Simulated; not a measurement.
# Molecular dynamics of Rb$_{2}$SnH$_{11}$N$_{6}$, charge -1

input.yaml

```yaml
crystal:
  lattice:
    - [6.860926, 0.0, 0.0]
    - [-3.430463, 5.941736, 0.0]
    - [0.0, 0.0, 5.774498]
  atoms:
    - { symbol: Rb, position: [0.76503241, 0.38372041, 0.71329703] }
    - { symbol: Rb, position: [0.38718918, 0.73869407, 0.2794752] }
    - { symbol: Sn, position: [0.01268481, -0.02747557, 0.00642315] }
    - { symbol: H, position: [0.24138983, 0.32297705, 0.74001194] }
    - { symbol: H, position: [0.12867064, 0.81065039, 0.61617691] }
    - { symbol: H, position: [0.57176536, 0.81849266, 0.81161572] }
    - { symbol: H, position: [0.9032891, 0.56661644, 0.19108696] }
    - { symbol: H, position: [0.88347557, 0.21612484, 0.22851336] }
    - { symbol: H, position: [0.37759491, 0.34059076, 0.05686797] }
    - { symbol: H, position: [-0.01305503, 0.21485548, 0.67367446] }
    - { symbol: H, position: [0.23164274, 1.04878675, 0.61924819] }
    - { symbol: H, position: [0.71202232, 0.78145984, 0.63225773] }
    - { symbol: H, position: [0.81994526, -0.01855807, 0.37955203] }
    - { symbol: H, position: [0.35625507, 0.27260216, 0.3432572] }
    - { symbol: "N", position: [0.09155953, 0.29750922, 0.80296826] }
    - { symbol: "N", position: [0.25594282, 0.94063879, 0.7232831] }
    - { symbol: "N", position: [0.6802209, 0.74726137, 0.80450139] }
    - { symbol: "N", position: [0.92993662, 0.7190085, 0.26557442] }
    - { symbol: "N", position: [0.79309345, 0.05087653, 0.22218869] }
    - { symbol: "N", position: [0.27388714, 0.24062404, 0.18732557] }
total_charge: -1
basis:
  ecutwfc: 420.0
kpoints:
  mp_grid: { grid: [2, 2, 2] }
hamiltonian:
  xc: pbe
scf:
  occupations: { method: fermi_dirac, width: 0.05 }
  lower_state_search: "off"
md:
  timestep: 0.75
  n_steps: 340
  ensemble: nvt_langevin
  temperature: 1560.0
  initial_velocities: maxwell_boltzmann
  seed: 734735
  friction: 0.01
```

Launched with:

```bash
$ dft run input.yaml --threads 1 --pin off --max-ram 3072MiB --backend cpu --events-out ev --progress --plain --runs-dir out
```

It goes on from the last frame of an earlier run, with new velocities.

Output, in part (step lines):

```
md step     0: t =     0.00 fs  T =  1482.0 K  F+E_penalty+E_count = -15035.22597471 eV  E_kin = 3.831266 eV  (11 SCF iters)
md step     1: t =     0.75 fs  T =  1412.6 K  F+E_penalty+E_count = -15035.10952133 eV  E_kin = 3.651776 eV  (10 SCF iters)
md step     2: t =     1.50 fs  T =  1299.9 K  F+E_penalty+E_count = -15034.67499888 eV  E_kin = 3.360464 eV  (10 SCF iters)
md step     3: t =     2.25 fs  T =  1100.2 K  F+E_penalty+E_count = -15034.22391897 eV  E_kin = 2.844304 eV  (9 SCF iters)
md step     4: t =     3.00 fs  T =  1010.2 K  F+E_penalty+E_count = -15033.99082022 eV  E_kin = 2.611497 eV  (9 SCF iters)
md step     5: t =     3.75 fs  T =  1052.3 K  F+E_penalty+E_count = -15033.99498558 eV  E_kin = 2.720409 eV  (7 SCF iters)
md step     6: t =     4.50 fs  T =  1036.0 K  F+E_penalty+E_count = -15034.12358091 eV  E_kin = 2.678247 eV  (7 SCF iters)
md step     7: t =     5.25 fs  T =  1130.4 K  F+E_penalty+E_count = -15034.27501235 eV  E_kin = 2.922251 eV  (8 SCF iters)
[... lines left out ...]
md step   340: t =   255.00 fs  T =  2081.4 K  F+E_penalty+E_count = -15033.76168116 eV  E_kin = 5.380860 eV  (9 SCF iters)
```

The steps, from the saved trajectory:

```
time (fs)  T (K)  potential energy less start (eV)
      0.0   1482                             0.000
      8.2    917                             1.261
     16.5   1158                             0.461
     24.8   1109                             0.528
     33.0   1228                             0.629
     41.2   1203                             0.963
     49.5   1323                             1.207
     57.8   1417                             0.994
     66.0   1240                             0.650
     74.2   1038                             1.388
     82.5   1136                             1.206
     90.8   1215                             1.361
     99.0   1417                             1.047
    107.2   1417                             1.201
    115.5   1037                             1.804
    123.8   1344                             0.767
    132.0   1399                             0.521
    140.2   1112                             1.233
    148.5    975                             1.223
    156.8   1268                             1.035
    165.0   1622                             0.383
    173.2   1286                             0.978
    181.5   1320                             1.406
    189.8   1541                             0.840
    198.0   1342                             1.529
    206.2   1455                             1.585
    214.5   1352                             1.720
    222.8   1546                             1.949
    231.0   1939                             1.637
    239.2   1192                             2.918
    247.5   1902                             1.594
```

The run went to its last step. A run of 0.26 ps of so small a system gives no equilibrium averages. Limits of this set-up: coarse k mesh, charged cell in a uniform background, uncorrected.

Mean squared displacements from the first frame to the last, about the centre of mass: Rb 0.40 Å², Sn 0.08 Å², H 2.89 Å², N 0.47 Å².

Last frame:

```xyz
20
Lattice="6.8609 0.0000 0.0000 -3.4305 5.9417 0.0000 0.0000 0.0000 5.7745" Properties=species:S:1:pos:R:3
Rb 4.274 2.351 3.185
Rb -0.167 3.966 1.283
Sn 0.233 -0.227 0.065
H 0.140 2.171 5.184
H -0.610 5.825 5.107
H 2.442 3.675 5.477
H 2.773 4.494 1.899
H 5.536 1.052 2.214
H 2.829 1.411 0.574
H 0.796 1.773 3.950
H -1.711 5.519 3.885
H 1.558 4.979 4.734
H 5.291 1.885 1.055
H 1.391 1.639 1.619
N 0.004 1.583 4.479
N -1.307 5.230 4.671
N 2.401 4.458 4.708
N 3.506 3.985 1.314
N 5.431 0.886 1.198
N 2.047 0.872 1.171
```

The run took 20 min on 1 thread of Arm Neoverse V2, on a shared host, peak memory 0.55 GiB.
